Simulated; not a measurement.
# AlFH5NSi: one molecule under many settings

How do the results and run time of AlFH5NSi respond when the settings are drawn wide?

Program: an electronic-structure code, Gaussian basis. Level of theory: the settings change from run to run. These are calculated values, not measurements.

### Step 1. The relaxed structure

The structure was relaxed beforehand with PBE0-D4 in a triple-zeta def2 set.

SMILES `F[SiH2][NH][AlH2]`, 9 atoms, charge 0, spin multiplicity 1.

Atoms are counted from 1 here; the program's logs count them from 0.

Bond lengths: F1–Si2 1.603 Å, Si2–N3 1.707 Å, Si2–H5 1.482 Å, Si2–H6 1.480 Å, N3–Al4 1.790 Å, N3–H7 1.013 Å, Al4–H8 1.581 Å, Al4–H9 1.579 Å. Angles: F1–Si2–N3 112.0°, F1–Si2–H5 105.5°, F1–Si2–H6 107.0°, N3–Si2–H5 111.3°, N3–Si2–H6 108.3°, H5–Si2–H6 112.7°, Si2–N3–Al4 128.8°, Si2–N3–H7 114.9°, Al4–N3–H7 116.4°, N3–Al4–H8 117.4°, N3–Al4–H9 117.5°, H8–Al4–H9 125.1°.

### Step 2. rPW86-PBE/def2-TZVPP

Set apart from the defaults: a grid of angular degree 23, rVV10 dispersion.

Input file in.yaml:

```yaml
crystal:
  periodic: [false, false, false]
  atoms:
    - {symbol: F, position_ang: [-1.183527, 1.367000, -1.708181]}
    - {symbol: Si, position_ang: [0.076642, 1.161073, -0.739337]}
    - {symbol: N, position_ang: [0.300464, -0.478427, -0.321192]}
    - {symbol: Al, position_ang: [-0.169839, -1.324869, 1.183734]}
    - {symbol: H, position_ang: [1.241075, 1.690078, -1.488132]}
    - {symbol: H, position_ang: [-0.200740, 1.922836, 0.498968]}
    - {symbol: H, position_ang: [0.732644, -1.045894, -1.039961]}
    - {symbol: H, position_ang: [0.153624, -2.869628, 1.281355]}
    - {symbol: H, position_ang: [-0.861744, -0.468569, 2.315444]}
basis:
  gaussian: {orbitals: def2-TZVPP, final_grid: {core_spheres: 8, valence_spheres: 7, degree: 23}}
hamiltonian: {xc: {name: rPW86-PBE}, dispersion: rvv10}
output: {forces: true}
```

Launch:

```
dft run in.yaml --threads 2 --pin off --events-out ev --progress --plain --max-ram 4352MiB
```

Standard output, shortened:

```text
Functional definition: rPW86-PBE+rVV10
  name "rPW86-PBE+rVV10"
  cite "Murray, Lee & Langreth, J. Chem. Theory Comput. 5, 2754 (2009) doi:10.1021/ct900365q"
  cite "Perdew, Burke & Ernzerhof, Phys. Rev. Lett. 77, 3865 (1996) doi:10.1103/PhysRevLett.77.3865"
  cite "Vydrov & Van Voorhis, J. Chem. Phys. 133, 244103 (2010) doi:10.1063/1.3521275"
  cite "Sabatini, Gorni & de Gironcoli, Phys. Rev. B 87, 041108(R) (2013) doi:10.1103/PhysRevB.87.041108"
  parent "pbe"
[...]
1163 factors; their error is unknown
[...]
mean field -18786.60577120 eV, -690.3950280727 hartree, gradient 2.1e-5 eV, S^2 0.000000; 0 other end points of the search recorded, 0 dependent functions left out
[...]
reference -18786.60590926 eV, -690.3950331464 hartree; 24, 24 occupied and 192, 192 virtual orbitals, 1163 factors
Total energy: -18786.60590926 eV, -690.3950331464 hartree
Atom 0 at    -1.183527     1.367000    -1.708181 Å, force    -0.605911     0.101254    -0.465826 eV/Å
Atom 1 at     0.076642     1.161073    -0.739337 Å, force     0.469904     0.346442     0.283368 eV/Å
Atom 2 at     0.300464    -0.478427    -0.321192 Å, force     0.040588    -0.158717     0.043808 eV/Å
Atom 3 at    -0.169839    -1.324869     1.183734 Å, force    -0.085967    -0.177494     0.291815 eV/Å
Atom 4 at     1.241075     1.690078    -1.488132 Å, force     0.066671     0.024316    -0.029526 eV/Å
Atom 5 at    -0.200740     1.922836     0.498968 Å, force    -0.004609     0.021489     0.070141 eV/Å
Atom 6 at     0.732644    -1.045894    -1.039961 Å, force     0.119407    -0.163089    -0.192576 eV/Å
Atom 7 at     0.153624    -2.869628     1.281355 Å, force     0.003491    -0.008053    -0.002530 eV/Å
Atom 8 at    -0.861744    -0.468569     2.315444 Å, force    -0.003574     0.013851     0.001325 eV/Å
Dipole moment:     0.260060    -0.223162     0.058766 e Å
```

Run time: 3.8 s. Hardware: 2 threads of Arm Neoverse V2, shared host.

Largest force 0.771 eV/Å, dipole 1.67 D.

### Step 3. wPBEh/aug-pcseg-2

Options: density fitting with def2-universal-jkfit.

in.yaml, as its differences from that of step 2:

```diff
@@ -13,4 +13,3 @@
 basis:
-  gaussian: {orbitals: def2-TZVPP, final_grid: {core_spheres: 8, valence_spheres: 7, degree: 23}}
-hamiltonian: {xc: {name: rPW86-PBE}, dispersion: rvv10}
-output: {forces: true}
+  gaussian: {orbitals: aug-pcseg-2, fitting: {mean_field: def2-universal-jkfit}}
+hamiltonian: {xc: {name: wPBEh}}
```

The command is unchanged.

Standard output, shortened:

```text
Functional definition: wPBEh
  name "wPBEh"
  cite "Heyd, Scuseria & Ernzerhof, J. Chem. Phys. 118, 8207 (2003) doi:10.1063/1.1564060"
  cite "Krukau, Vydrov, Izmaylov & Scuseria, J. Chem. Phys. 125, 224106 (2006) doi:10.1063/1.2404663"
  cite "Heyd & Scuseria, J. Chem. Phys. 120, 7274 (2004) doi:10.1063/1.1668634"
  cite "Ernzerhof & Perdew, J. Chem. Phys. 109, 3313 (1998) doi:10.1063/1.476928"
  cite "Perdew, Burke & Ernzerhof, Phys. Rev. Lett. 77, 3865 (1996) doi:10.1103/PhysRevLett.77.3865"
  parent pbe
[...]
500 factors; integrals over basis functions are off by at most 1.3e0 eV
500 factors; integrals over basis functions are off by at most 4.0e-5 eV
[...]
mean field -18758.99293362 eV, -689.3802750086 hartree, gradient 3.4e-5 eV, S^2 0.000000; 0 other end points of the search recorded, 0 dependent functions left out
reference -18758.99300291 eV, -689.3802775549 hartree; 24, 24 occupied and 283, 283 virtual orbitals, 500 factors
Total energy: -18758.99300291 eV, -689.3802775549 hartree
```

Wall time 6.5 s (2 threads of Arm Neoverse V2, shared host); peak memory 0.78 GiB.

### Step 4. HSE06/cc-pVTZ-DK

Set apart from the defaults: relativity set to scalar, high accuracy.

in.yaml, as its differences from that of step 3:

```diff
@@ -13,3 +13,5 @@
 basis:
-  gaussian: {orbitals: aug-pcseg-2, fitting: {mean_field: def2-universal-jkfit}}
-hamiltonian: {xc: {name: wPBEh}}
+  gaussian: {orbitals: cc-pVTZ-DK}
+hamiltonian: {xc: {name: HSE06}, pseudopotentials: {relativity: scalar}}
+accuracy: high
+output: {forces: true}
```

Launched as before.

Standard output, shortened:

```text
Functional definition: HSE06
  name "HSE06"
  cite "Heyd, Scuseria & Ernzerhof, J. Chem. Phys. 118, 8207 (2003) doi:10.1063/1.1564060"
  cite "Krukau, Vydrov, Izmaylov & Scuseria, J. Chem. Phys. 125, 224106 (2006) doi:10.1063/1.2404663"
  cite "Heyd & Scuseria, J. Chem. Phys. 120, 7274 (2004) doi:10.1063/1.1668634"
  cite "Ernzerhof & Perdew, J. Chem. Phys. 109, 3313 (1998) doi:10.1063/1.476928"
  cite "Perdew, Burke & Ernzerhof, Phys. Rev. Lett. 77, 3865 (1996) doi:10.1103/PhysRevLett.77.3865"
  parent pbe
[...]
  # The whole range is PBE's own exchange, as in plane waves. The composition of these papers is wPBEh.
[...]
3482 factors; integrals over basis functions are off by at most 3.2e-9 eV
115 factors; integrals over basis functions are off by at most 1.0e-9 eV
[...]
Total energy: -18788.30880285 eV, -690.4576133314 hartree
Relativity: scalar
Atom 0 at    -1.183527     1.367000    -1.708181 Å, force    -0.236268     0.033083    -0.181653 eV/Å
Atom 1 at     0.076642     1.161073    -0.739337 Å, force     0.185600     0.103003     0.113656 eV/Å
Atom 2 at     0.300464    -0.478427    -0.321192 Å, force     0.056290    -0.132069    -0.060944 eV/Å
Atom 3 at    -0.169839    -1.324869     1.183734 Å, force    -0.020030    -0.046365     0.071502 eV/Å
Atom 4 at     1.241075     1.690078    -1.488132 Å, force     0.038879     0.018751    -0.021218 eV/Å
Atom 5 at    -0.200740     1.922836     0.498968 Å, force    -0.005252     0.022318     0.037232 eV/Å
Atom 6 at     0.732644    -1.045894    -1.039961 Å, force    -0.009747     0.016726     0.011704 eV/Å
Atom 7 at     0.153624    -2.869628     1.281355 Å, force     0.006248    -0.033414     0.003390 eV/Å
Atom 8 at    -0.861744    -0.468569     2.315444 Å, force    -0.015720     0.017967     0.026330 eV/Å
Dipole moment:     0.263955    -0.230473     0.072344 e Å
```

Run time: 19 s. Hardware: 2 threads of Arm Neoverse V2, shared host; peak memory 1.1 GiB.

Largest force 0.300 eV/Å, dipole 1.72 D.

### Step 5. RPA/6-31G

This run has the search for lower states set to off.

in.yaml, as its differences from that of step 4:

```diff
@@ -13,5 +13,5 @@
 basis:
-  gaussian: {orbitals: cc-pVTZ-DK}
-hamiltonian: {xc: {name: HSE06}, pseudopotentials: {relativity: scalar}}
-accuracy: high
-output: {forces: true}
+  gaussian: {orbitals: 6-31G}
+hamiltonian: {xc: {name: HSE06}}
+correlation: {method: rpa}
+scf: {lower_state_search: off}
```

Same command.

Standard output, shortened:

```text
Functional definition: HSE06
  name "HSE06"
  cite "Heyd, Scuseria & Ernzerhof, J. Chem. Phys. 118, 8207 (2003) doi:10.1063/1.1564060"
  cite "Krukau, Vydrov, Izmaylov & Scuseria, J. Chem. Phys. 125, 224106 (2006) doi:10.1063/1.2404663"
  cite "Heyd & Scuseria, J. Chem. Phys. 120, 7274 (2004) doi:10.1063/1.1668634"
  cite "Ernzerhof & Perdew, J. Chem. Phys. 109, 3313 (1998) doi:10.1063/1.476928"
  cite "Perdew, Burke & Ernzerhof, Phys. Rev. Lett. 77, 3865 (1996) doi:10.1103/PhysRevLett.77.3865"
  parent pbe
[...]
  # The whole range is PBE's own exchange, as in plane waves. The composition of these papers is wPBEh.
[...]
645 factors; integrals over basis functions are off by at most 2.0e-4 eV
113 factors; integrals over basis functions are off by at most 4.4e-7 eV
[...]
mean field -18750.20068047 eV, -689.0571656646 hartree, gradient 2.7e-6 eV, S^2 0.000000; 0 other end points of the search recorded, 0 dependent functions left out
12 core orbitals not correlated: weight in the atoms' cores, before any rotation towards them, 1.000 or more for the frozen orbitals, at most 0.000 for the correlated occupied ones
reference -18710.01415499 eV, -687.5803380927 hartree; 12, 12 occupied and 30, 30 virtual orbitals, 645 factors
Total energy: -18723.14987888 eV, -688.0630670422 hartree
Checks for a lower state left out: stability, starts, cluster_reference, orbital_swaps, neighbouring_geometries, increment
```

Run time: 0.9 s. Hardware: 2 threads of Arm Neoverse V2, shared host.

### Step 6. PBE0-DH/aug-cc-pVTZ

Set apart from the defaults: the search for lower states set to full.

in.yaml, as its differences from that of step 5:

```diff
@@ -13,5 +13,5 @@
 basis:
-  gaussian: {orbitals: 6-31G}
-hamiltonian: {xc: {name: HSE06}}
-correlation: {method: rpa}
-scf: {lower_state_search: off}
+  gaussian: {orbitals: aug-cc-pVTZ}
+hamiltonian: {xc: {name: PBE0-DH}}
+scf: {lower_state_search: full}
+output: {forces: true}
```

Same command.

Standard output, shortened:

```text
Functional definition: PBE0-DH
  name "PBE0-DH"
  cite "Brémond & Adamo, J. Chem. Phys. 135, 024106 (2011) doi:10.1063/1.3604569"
  cite "Perdew, Burke & Ernzerhof, Phys. Rev. Lett. 77, 3865 (1996) doi:10.1103/PhysRevLett.77.3865"
[...]
1751 factors; integrals over basis functions are off by at most 1.4e-3 eV
[...]
mean field -18753.51903615 eV, -689.1791129868 hartree, gradient 8.7e-6 eV, S^2 0.000000; 0 other end points of the search recorded, 0 dependent functions left out
12 core orbitals not correlated: weight in the atoms' cores, before any rotation towards them, 1.000 or more for the frozen orbitals, at most 0.000 for the correlated occupied ones
reference -18753.51906731 eV, -689.1791141317 hartree; 12, 12 occupied and 283, 283 virtual orbitals, 1751 factors
second order -22.55827338 eV of doubles, -0.00000000 eV of singles
[...]
Total energy: -18756.33885148 eV, -689.2827392888 hartree
Atom 0 at    -1.183527     1.367000    -1.708181 Å, force    -0.053248     0.004834    -0.034536 eV/Å
Atom 1 at     0.076642     1.161073    -0.739337 Å, force     0.123290     0.033058     0.052082 eV/Å
Atom 2 at     0.300464    -0.478427    -0.321192 Å, force     0.059916    -0.108404    -0.127082 eV/Å
Atom 3 at    -0.169839    -1.324869     1.183734 Å, force     0.001064    -0.030348     0.018379 eV/Å
Atom 4 at     1.241075     1.690078    -1.488132 Å, force    -0.055802    -0.008594     0.031047 eV/Å
Atom 5 at    -0.200740     1.922836     0.498968 Å, force     0.005138    -0.020891    -0.055303 eV/Å
Atom 6 at     0.732644    -1.045894    -1.039961 Å, force    -0.083351     0.113131     0.134155 eV/Å
Atom 7 at     0.153624    -2.869628     1.281355 Å, force    -0.011243     0.037083     0.004951 eV/Å
Atom 8 at    -0.861744    -0.468569     2.315444 Å, force     0.014235    -0.019868    -0.023694 eV/Å
Dipole moment:     0.275928    -0.230690     0.101269 e Å
```

Wall time 33 s (2 threads of Arm Neoverse V2, shared host); peak memory 1.2 GiB.

Largest force 0.194 eV/Å, dipole 1.79 D.

### Step 7. SPW92/def2-TZVPP

This run has charge +1, multiplicity 2.

in.yaml, as its differences from that of step 6:

```diff
@@ -13,5 +13,5 @@
 basis:
-  gaussian: {orbitals: aug-cc-pVTZ}
-hamiltonian: {xc: {name: PBE0-DH}}
-scf: {lower_state_search: full}
-output: {forces: true}
+  gaussian: {orbitals: def2-TZVPP}
+total_charge: 1
+magnetization: {spin_polarized: true, initial_magnetization: 1}
+hamiltonian: {xc: {name: SPW92}}
```

Same command.

Standard output:

```text
Functional definition: SPW92
  name "SPW92"
  cite "Dirac, Proc. Camb. Phil. Soc. 26, 376 (1930) doi:10.1017/S0305004100016108"
  cite "Slater, Phys. Rev. 81, 385 (1951) doi:10.1103/PhysRev.81.385"
  cite "Perdew & Wang, Phys. Rev. B 45, 13244 (1992) doi:10.1103/PhysRevB.45.13244"
  exchange = slater_x
  correlation = pw_c
1163 factors; their error is unknown
mean field evaluation 1: about -18641.7597 eV, gradient 8.4e1 eV
mean field evaluation 2: about -18327.1922 eV, gradient 2.1e2 eV
mean field evaluation 4: about -18659.5815 eV, gradient 4.1e1 eV
mean field evaluation 8: about -18665.9743 eV, gradient 1.4e1 eV
mean field evaluation 16: about -18667.4652 eV, gradient 2.8e0 eV
mean field evaluation 32: about -18667.3772 eV, gradient 4.1e-2 eV
mean field -18667.51814956 eV, -686.0186386979 hartree, gradient 2.7e-5 eV, S^2 0.752396; 6 other end points of the search recorded, 0 dependent functions left out
reference -18667.51819439 eV, -686.0186403456 hartree; 24, 23 occupied and 192, 193 virtual orbitals, 1163 factors
Total energy: -18667.51819439 eV, -686.0186403456 hartree
```

It took 9 s on 2 threads of Arm Neoverse V2, shared host; peak memory 0.58 GiB.

⟨S²⟩ 0.752.

### Step 8. wB97X/cc-pVDZ

in.yaml, as its differences from that of step 7:

```diff
@@ -13,5 +13,3 @@
 basis:
-  gaussian: {orbitals: def2-TZVPP}
-total_charge: 1
-magnetization: {spin_polarized: true, initial_magnetization: 1}
-hamiltonian: {xc: {name: SPW92}}
+  gaussian: {orbitals: cc-pVDZ}
+hamiltonian: {xc: {name: wB97X}}
```

Launched as before.

Standard output, shortened:

```text
Functional definition: wB97X
  name "wB97X"
  cite "Chai & Head-Gordon, J. Chem. Phys. 128, 084106 (2008) doi:10.1063/1.2834918"
  cite "Becke, J. Chem. Phys. 107, 8554 (1997) doi:10.1063/1.475007"
[...]
  # The coefficients of nought are those of the uniform gas.
[...]
      + exact_x_lr(omega)
[...]
      + integral(e_c_pw_opposite_spin*poly(b97_u_opposite, 1, cos1, cos2, cos3, cos4))
844 factors; integrals over basis functions are off by at most 8.5e-4 eV
280 factors; integrals over basis functions are off by at most 9.5e-6 eV
[...]
mean field -18764.11963433 eV, -689.5686777844 hartree, gradient 4.5e-5 eV, S^2 0.000000; 0 other end points of the search recorded, 0 dependent functions left out
reference -18764.11959652 eV, -689.5686763950 hartree; 24, 24 occupied and 65, 65 virtual orbitals, 844 factors
Total energy: -18764.11959652 eV, -689.5686763950 hartree
```

It took 3.6 s on 2 threads of Arm Neoverse V2, shared host.

### Step 9. wB97M-V/def2-TZVP

This run has atoms shaken by 0.03 Å, density fitting with cc-pVTZ-jkfit, the search for lower states set to full.

Input file in.yaml:

```yaml
crystal:
  periodic: [false, false, false]
  atoms:
    - {symbol: F, position_ang: [-1.192670, 1.302922, -1.742779]}
    - {symbol: Si, position_ang: [0.101125, 1.131615, -0.713350]}
    - {symbol: N, position_ang: [0.282488, -0.444179, -0.316090]}
    - {symbol: Al, position_ang: [-0.086254, -1.335450, 1.208653]}
    - {symbol: H, position_ang: [1.279249, 1.711558, -1.523286]}
    - {symbol: H, position_ang: [-0.221252, 1.929203, 0.459179]}
    - {symbol: H, position_ang: [0.708846, -1.063993, -1.061805]}
    - {symbol: H, position_ang: [0.161584, -2.860514, 1.275506]}
    - {symbol: H, position_ang: [-0.853155, -0.516745, 2.250330]}
basis:
  gaussian: {orbitals: def2-TZVP, fitting: {mean_field: cc-pVTZ-jkfit}}
hamiltonian: {xc: {name: wB97M-V}}
scf: {lower_state_search: full}
```

Same command.

Standard output, shortened:

```text
Functional definition: wB97M-V
  name "wB97M-V"
  cite "Mardirossian & Head-Gordon, J. Chem. Phys. 144, 214110 (2016) doi:10.1063/1.4952647"
  cite "Becke, J. Chem. Phys. 107, 8554 (1997) doi:10.1063/1.475007"
  cite "Vydrov & Van Voorhis, J. Chem. Phys. 133, 244103 (2010) doi:10.1063/1.3521275"
  # Of w^i u^j: cxij and so on, Table III.
[...]
  gx(w, u) = 1 - cx + cx01*u + cx10*w
  gss(w, u) = css00 + css04*u^4 + css10*w + css20*w^2 + css43*w^4*u^3
  gos(w, u) = cos00 + cos10*w + (cos20 + cos21*u)*w^2 + (cos60 + cos61*u)*w^6
[...]
      + integral(e_c_pw_mod_opposite_spin*gos(b97_w_opposite, b97_u_opposite)) + vv10(b, c)
550 factors; integrals over basis functions are off by at most 8.4e-1 eV
550 factors; integrals over basis functions are off by at most 1.7e-6 eV
[...]
mean field -18765.73911895 eV, -689.6281927467 hartree, gradient 1.3e-5 eV, S^2 0.000000; 0 other end points of the search recorded, 0 dependent functions left out
reference -18765.73917592 eV, -689.6281948402 hartree; 24, 24 occupied and 142, 142 virtual orbitals, 550 factors
Total energy: -18765.73917592 eV, -689.6281948402 hartree
```

It took 7 s on 2 threads of Arm Neoverse V2, shared host.

### Step 10. PBE0/pcseg-2

Options: unrestricted orbitals, D3(BJ) dispersion, the search for lower states set to off.

Input file in.yaml:

```yaml
crystal:
  periodic: [false, false, false]
  atoms:
    - {symbol: F, position_ang: [-1.183527, 1.367000, -1.708181]}
    - {symbol: Si, position_ang: [0.076642, 1.161073, -0.739337]}
    - {symbol: N, position_ang: [0.300464, -0.478427, -0.321192]}
    - {symbol: Al, position_ang: [-0.169839, -1.324869, 1.183734]}
    - {symbol: H, position_ang: [1.241075, 1.690078, -1.488132]}
    - {symbol: H, position_ang: [-0.200740, 1.922836, 0.498968]}
    - {symbol: H, position_ang: [0.732644, -1.045894, -1.039961]}
    - {symbol: H, position_ang: [0.153624, -2.869628, 1.281355]}
    - {symbol: H, position_ang: [-0.861744, -0.468569, 2.315444]}
basis:
  gaussian: {orbitals: pcseg-2}
magnetization: {spin_polarized: true, initial_magnetization: 0}
hamiltonian: {xc: {name: PBE0}, dispersion: d3bj}
scf: {lower_state_search: off}
output: {forces: true}
```

Launched as before.

Standard output, shortened:

```text
Functional definition: PBE0
  name "PBE0"
  cite "Adamo & Barone, J. Chem. Phys. 110, 6158 (1999) doi:10.1063/1.478522"
  cite "Perdew, Burke & Ernzerhof, Phys. Rev. Lett. 77, 3865 (1996) doi:10.1103/PhysRevLett.77.3865"
  parent pbe
[...]
1136 factors; their error is unknown
[...]
mean field -18757.66534054 eV, -689.3314868625 hartree, gradient 6.8e-6 eV, S^2 0.000000; 0 other end points of the search recorded, 0 dependent functions left out
[...]
reference -18757.66538360 eV, -689.3314884450 hartree; 24, 24 occupied and 174, 174 virtual orbitals, 1136 factors
Total energy: -18757.81575980 eV, -689.3370146684 hartree
Atom 0 at    -1.183527     1.367000    -1.708181 Å, force     0.042870    -0.009396     0.039179 eV/Å
Atom 1 at     0.076642     1.161073    -0.739337 Å, force    -0.028342     0.011453    -0.046360 eV/Å
Atom 2 at     0.300464    -0.478427    -0.321192 Å, force     0.006610    -0.005130     0.001361 eV/Å
Atom 3 at    -0.169839    -1.324869     1.183734 Å, force     0.001960    -0.014360    -0.004398 eV/Å
Atom 4 at     1.241075     1.690078    -1.488132 Å, force    -0.013411    -0.006747     0.013645 eV/Å
Atom 5 at    -0.200740     1.922836     0.498968 Å, force     0.003924    -0.014475    -0.012440 eV/Å
Atom 6 at     0.732644    -1.045894    -1.039961 Å, force    -0.019250     0.022647     0.028514 eV/Å
Atom 7 at     0.153624    -2.869628     1.281355 Å, force    -0.006948     0.028329     0.001706 eV/Å
Atom 8 at    -0.861744    -0.468569     2.315444 Å, force     0.012585    -0.012321    -0.021207 eV/Å
Dipole moment:     0.280575    -0.236305     0.102006 e Å
Checks for a lower state left out: stability, starts, cluster_reference, orbital_swaps, neighbouring_geometries, increment
```

It took 4 s on 2 threads of Arm Neoverse V2, shared host; peak memory 0.48 GiB.

Largest force 0.059 eV/Å, dipole 1.83 D, ⟨S²⟩ 0.000.

### Step 11. The runs in one table

```
               level  charge  multiplicity  geometry  functions  energy (eV)   time
rPW86-PBE/def2-TZVPP       0             1   relaxed        216   -18786.606  3.8 s
   wPBEh/aug-pcseg-2       0             1   relaxed        307   -18758.993  6.5 s
    HSE06/cc-pVTZ-DK       0             1   relaxed        198   -18788.309   19 s
           RPA/6-31G       0             1   relaxed         54   -18723.150  0.9 s
 PBE0-DH/aug-cc-pVTZ       0             1   relaxed        307   -18756.339   33 s
    SPW92/def2-TZVPP       1             2   relaxed        216   -18667.518    9 s
       wB97X/cc-pVDZ       0             1   relaxed         89   -18764.120  3.6 s
   wB97M-V/def2-TZVP       0             1    shaken        166   -18765.739    7 s
        PBE0/pcseg-2       0             1   relaxed        198   -18757.816    4 s
```

### Step 12. Outcome

| quantity | value |
| --- | --- |
| runs | 9 |
| quickest | RPA/6-31G, 0.9 s |
| slowest | PBE0-DH/aug-cc-pVTZ, 33 s |
| spread of total energies, same state and geometry | 65.2 eV |
| dipole, same state and geometry | 1.67 to 1.83 D |

In words: Run time spans a factor of 36, from RPA/6-31G to PBE0-DH/aug-cc-pVTZ. The jobs differ in tasks and options as well as level. Total energies at one charge and spin differ by 65 eV between levels, so only differences within one level mean anything. Some of these runs are scalar-relativistic and others not, which shifts the totals of all-electron atoms past neon by eV; core potentials, where a basis has them, take the core out of the total altogether. At the PBE0-D4/def2-TZVP geometry and in the same state, runs without warnings or point charges leave forces up to 0.77 eV/Å (rPW86-PBE/def2-TZVPP). At that geometry and state the dipole changes by 10 % between the lowest and highest value.
